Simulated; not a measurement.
# Cu(NCMe)H (C₂H₄CuN): one molecule under many settings

How do the results and run time of Cu(NCMe)H (C₂H₄CuN) respond when the settings are drawn wide?

Program: an electronic-structure code, Gaussian basis. Level of theory: the settings change from run to run. These are calculated values, not measurements.

## (1) The geometry

The structure was relaxed beforehand with B3LYP-D4/def2-SVP.

8 atoms, charge 0, spin multiplicity 1.

Atoms are counted from 1 here; the program's logs count them from 0.

Bond lengths: Cu1–N2 1.892 Å, Cu1–H8 1.505 Å, N2–C3 1.157 Å, C3–C4 1.454 Å, C4–H5 1.101 Å, C4–H6 1.101 Å, C4–H7 1.101 Å. Angles: N2–Cu1–H8 179.9°, Cu1–N2–C3 179.6°, N2–C3–C4 180.0°, C3–C4–H5 110.0°, C3–C4–H6 110.0°, C3–C4–H7 110.0°, H5–C4–H6 108.9°, H5–C4–H7 108.9°, H6–C4–H7 108.9°.

## (2) wB97/6-31G*

This run has charge +1, multiplicity 2, atoms shaken by 0.15 Å, a grid of angular degree 11.

Input file in.yaml:

```yaml
crystal:
  periodic: [false, false, false]
  atoms:
    - {symbol: Cu, position_ang: [-0.076820, -0.447686, -2.828790]}
    - {symbol: N, position_ang: [0.046347, 0.105278, -1.006791]}
    - {symbol: C, position_ang: [-0.053517, 0.332468, 0.152527]}
    - {symbol: C, position_ang: [0.202156, -0.131993, 1.568061]}
    - {symbol: H, position_ang: [0.222492, 0.975387, 2.074582]}
    - {symbol: H, position_ang: [0.728429, -0.482055, 2.184422]}
    - {symbol: H, position_ang: [-1.094411, -0.393657, 2.081720]}
    - {symbol: H, position_ang: [0.067873, 0.111632, -4.405747]}
basis:
  gaussian: {orbitals: "6-31G*", final_grid: {core_spheres: 5, valence_spheres: 4, degree: 11}}
total_charge: 1
magnetization: {spin_polarized: true, initial_magnetization: 1}
hamiltonian: {xc: {name: wB97}}
output: {forces: true}
```

Started as:

```
> dft run in.yaml --threads 4 --pin off --events-out ev --progress --plain --max-ram 3916MiB
```

Output (excerpt; [...] marks lines left out):

```text
Functional definition: wB97
  name "wB97"
  cite "Chai & Head-Gordon, J. Chem. Phys. 128, 084106 (2008) doi:10.1063/1.2834918"
  cite "Becke, J. Chem. Phys. 107, 8554 (1997) doi:10.1063/1.475007"
[...]
  # The coefficients of nought are those of the uniform gas.
[...]
      + integral(e_c_pw_opposite_spin*poly(b97_u_opposite, 1, cos1, cos2, cos3, cos4))
1048 factors; their error is unknown
264 factors; integrals over basis functions are off by at most 2.0e-3 eV
[...]
mean field -48251.89886761 eV, -1773.2245770730 hartree, gradient 3.1e-5 eV, S^2 0.756282; 6 other end points of the search recorded, 0 dependent functions left out
[...]
reference -48251.89885522 eV, -1773.2245766175 hartree; 26, 25 occupied and 63, 64 virtual orbitals, 1048 factors
Total energy: -48251.89885522 eV, -1773.2245766175 hartree
Atom 0 at    -0.076820    -0.447686    -2.828790 Å, force     0.189183     0.847871    -1.445843 eV/Å
Atom 1 at     0.046347     0.105278    -1.006791 Å, force    -1.064566     1.517625     1.821816 eV/Å
Atom 2 at    -0.053517     0.332468     0.152527 Å, force     3.067516    -4.947172    -0.977374 eV/Å
Atom 3 at     0.202156    -0.131993     1.568061 Å, force   -15.994527    12.125223    -6.092524 eV/Å
Atom 4 at     0.222492     0.975387     2.074582 Å, force    -0.234008    -2.137456    -0.864036 eV/Å
Atom 5 at     0.728429    -0.482055     2.184422 Å, force    10.023915    -7.348937     7.569437 eV/Å
Atom 6 at    -1.094411    -0.393657     2.081720 Å, force     4.154711     0.573012    -1.956240 eV/Å
Atom 7 at     0.067873     0.111632    -4.405747 Å, force    -0.142224    -0.630166     1.944764 eV/Å
Dipole moment:    -0.110791    -0.166091     0.720965 e Å
```

It took 3 s on 4 threads of Arm Neoverse V2, shared host.

Largest force 20.975 eV/Å, ⟨S²⟩ 0.756.

## (3) B2PLYP/def2-SVPD

This run has charge -1, multiplicity 2.

Input file in.yaml:

```yaml
crystal:
  periodic: [false, false, false]
  atoms:
    - {symbol: Cu, position_ang: [-0.009884, 0.009517, -2.821896]}
    - {symbol: N, position_ang: [-0.010345, -0.000588, -0.930330]}
    - {symbol: C, position_ang: [-0.003327, -0.002860, 0.226275]}
    - {symbol: C, position_ang: [0.005704, -0.005766, 1.680324]}
    - {symbol: H, position_ang: [0.269755, 0.993900, 2.057686]}
    - {symbol: H, position_ang: [0.743625, -0.733295, 2.051312]}
    - {symbol: H, position_ang: [-0.989090, -0.280108, 2.063156]}
    - {symbol: H, position_ang: [-0.006438, 0.019191, -4.326516]}
basis:
  gaussian: {orbitals: def2-SVPD}
total_charge: -1
magnetization: {spin_polarized: true, initial_magnetization: 1}
hamiltonian: {xc: {name: B2PLYP}}
scf: {omitted_lower_state_checks: [starts]}
output: {forces: true}
```

The command is unchanged.

Output (excerpt; [...] marks lines left out):

```text
Functional definition: B2PLYP
  name "B2PLYP"
  cite "Grimme, J. Chem. Phys. 124, 034108 (2006) doi:10.1063/1.2148954"
  cite "Becke, Phys. Rev. A 38, 3098 (1988) doi:10.1103/PhysRevA.38.3098"
  cite "Lee, Yang & Parr, Phys. Rev. B 37, 785 (1988) doi:10.1103/PhysRevB.37.785"
[...]
1281 factors; integrals over basis functions are off by at most 1.1e-3 eV
[...]
mean field -48239.83001953 eV, -1772.7810550866 hartree, gradient 8.3e-6 eV, S^2 0.750399; 0 other end points of the search recorded, 0 dependent functions left out
8 core orbitals not correlated: weight in the atoms' cores, before any rotation towards them, 1.000 or more for the frozen orbitals, at most 0.000 for the correlated occupied ones
reference -48239.83017447 eV, -1772.7810607806 hartree; 19, 18 occupied and 99, 100 virtual orbitals, 1281 factors
second order -30.48977685 eV of doubles, -0.00000000 eV of singles
[...]
Total energy: -48248.06241422 eV, -1773.0835900114 hartree
Atom 0 at    -0.009884     0.009517    -2.821896 Å, force     0.001595    -0.001944     0.487015 eV/Å
Atom 1 at    -0.010345    -0.000588    -0.930330 Å, force     0.002219     0.006699    -1.165239 eV/Å
Atom 2 at    -0.003327    -0.002860     0.226275 Å, force    -0.004926    -0.004945     0.702854 eV/Å
Atom 3 at     0.005704    -0.005766     1.680324 Å, force    -0.001421    -0.001637     0.226019 eV/Å
Atom 4 at     0.269755     0.993900     2.057686 Å, force     0.043946     0.168181    -0.015938 eV/Å
Atom 5 at     0.743625    -0.733295     2.051312 Å, force     0.123439    -0.121852    -0.017184 eV/Å
Atom 6 at    -0.989090    -0.280108     2.063156 Å, force    -0.162659    -0.044489    -0.017254 eV/Å
Atom 7 at    -0.006438     0.019191    -4.326516 Å, force    -0.002193    -0.000012    -0.200273 eV/Å
Dipole moment:    -0.007919    -0.001704    -0.412637 e Å
Checks for a lower state left out: starts
```

Run time: 9.5 s. Hardware: 4 threads of Arm Neoverse V2, shared host; peak memory 0.82 GiB.

Largest force 1.165 eV/Å, ⟨S²⟩ 0.750.

## (4) PBE-QIDH/def2-mTZVPP

This run has atoms shaken by 0.03 Å, relativity set to none.

Input file in.yaml:

```yaml
crystal:
  periodic: [false, false, false]
  atoms:
    - {symbol: Cu, position_ang: [-0.013887, 0.000711, -2.821270]}
    - {symbol: N, position_ang: [-0.036313, -0.017047, -0.928652]}
    - {symbol: C, position_ang: [0.004803, -0.006942, 0.213491]}
    - {symbol: C, position_ang: [-0.027453, 0.019219, 1.636118]}
    - {symbol: H, position_ang: [0.218357, 1.029563, 2.080586]}
    - {symbol: H, position_ang: [0.850360, -0.683963, 2.046974]}
    - {symbol: H, position_ang: [-1.005163, -0.303811, 2.078147]}
    - {symbol: H, position_ang: [0.001188, 0.020817, -4.301073]}
basis:
  gaussian: {orbitals: def2-mTZVPP}
hamiltonian: {xc: {name: PBE-QIDH}, pseudopotentials: {relativity: none}}
scf: {omitted_lower_state_checks: [starts]}
```

Same command.

Output (excerpt; [...] marks lines left out):

```text
Functional definition: PBE-QIDH
  name "PBE-QIDH"
  cite "Brémond, Sancho-García, Pérez-Jiménez & Adamo, J. Chem. Phys. 141, 031101 (2014) doi:10.1063/1.4890314"
  cite "Perdew, Burke & Ernzerhof, Phys. Rev. Lett. 77, 3865 (1996) doi:10.1103/PhysRevLett.77.3865"
[...]
1126 factors; integrals over basis functions are off by at most 9.4e-4 eV
[...]
mean field -48240.98348392 eV, -1772.8234441210 hartree, gradient 4.4e-6 eV, S^2 0.000000; 0 other end points of the search recorded, 0 dependent functions left out
8 core orbitals not correlated: weight in the atoms' cores, before any rotation towards them, 1.000 or more for the frozen orbitals, at most 0.000 for the correlated occupied ones
reference -48240.98349832 eV, -1772.8234446500 hartree; 18, 18 occupied and 89, 89 virtual orbitals, 1126 factors
second order -32.00419279 eV of doubles, -0.00000000 eV of singles
Total energy: -48251.65156258 eV, -1773.2154887807 hartree
Checks for a lower state left out: starts
```

Wall time 1.6 s (4 threads of Arm Neoverse V2, shared host).

## (5) CAM-B3LYP/aug-cc-pVDZ

Set apart from the defaults: a grid of angular degree 11, D3(BJ) with three-body dispersion, relativity set to none.

Input file in.yaml:

```yaml
crystal:
  periodic: [false, false, false]
  atoms:
    - {symbol: Cu, position_ang: [-0.009884, 0.009517, -2.821896]}
    - {symbol: N, position_ang: [-0.010345, -0.000588, -0.930330]}
    - {symbol: C, position_ang: [-0.003327, -0.002860, 0.226275]}
    - {symbol: C, position_ang: [0.005704, -0.005766, 1.680324]}
    - {symbol: H, position_ang: [0.269755, 0.993900, 2.057686]}
    - {symbol: H, position_ang: [0.743625, -0.733295, 2.051312]}
    - {symbol: H, position_ang: [-0.989090, -0.280108, 2.063156]}
    - {symbol: H, position_ang: [-0.006438, 0.019191, -4.326516]}
basis:
  gaussian: {orbitals: aug-cc-pVDZ, final_grid: {core_spheres: 5, valence_spheres: 4, degree: 11}}
hamiltonian: {xc: {name: CAM-B3LYP}, dispersion: d3bjatm, pseudopotentials: {relativity: none}}
scf: {omitted_lower_state_checks: [starts]}
```

Launched as before.

Output (excerpt; [...] marks lines left out):

```text
Functional definition: CAM-B3LYP
  name "CAM-B3LYP"
  cite "Yanai, Tew & Handy, Chem. Phys. Lett. 393, 51 (2004) doi:10.1016/j.cplett.2004.06.011"
  cite "Iikura, Tsuneda, Yanai & Hirao, J. Chem. Phys. 115, 3540 (2001) doi:10.1063/1.1383587"
  cite "Becke, Phys. Rev. A 38, 3098 (1988) doi:10.1103/PhysRevA.38.3098"
  cite "Lee, Yang & Parr, Phys. Rev. B 37, 785 (1988) doi:10.1103/PhysRevB.37.785"
  cite "Vosko, Wilk & Nusair, Can. J. Phys. 58, 1200 (1980) doi:10.1139/p80-159"
[...]
  # Exact exchange under (alpha + beta erf(omega r))/r, Becke's under what is left of 1/r.
[...]
1604 factors; their error is unknown
627 factors; integrals over basis functions are off by at most 2.0e-5 eV
[...]
mean field -48272.24904087 eV, -1773.9724321465 hartree, gradient 6.9e-5 eV, S^2 0.000000; 0 other end points of the search recorded, 0 dependent functions left out
reference -48272.24913074 eV, -1773.9724354490 hartree; 26, 26 occupied and 138, 138 virtual orbitals, 1604 factors
Total energy: -48272.35154721 eV, -1773.9761991849 hartree
Checks for a lower state left out: starts
```

It took 1.5 s on 4 threads of Arm Neoverse V2, shared host.

## (6) The runs in one table

```csv
level,charge,multiplicity,geometry,functions,energy (eV),time
wB97/6-31G*,1,2,shaken,89,-48251.899,3 s
B2PLYP/def2-SVPD,-1,2,relaxed,126,-48248.062,9.5 s
PBE-QIDH/def2-mTZVPP,0,1,shaken,115,-48251.652,1.6 s
CAM-B3LYP/aug-cc-pVDZ,0,1,relaxed,164,-48272.352,1.5 s
```

## (7) Summary of results

| quantity | value |
| --- | --- |
| runs | 4 |
| quickest | CAM-B3LYP/aug-cc-pVDZ, 1.5 s |
| slowest | B2PLYP/def2-SVPD, 9.5 s |

In words: The runs differ in state or geometry as well as level, so their energies can't be set against each other. B2PLYP/def2-SVPD took 6 times as long as CAM-B3LYP/aug-cc-pVDZ. The jobs differ in tasks and options as well as level.
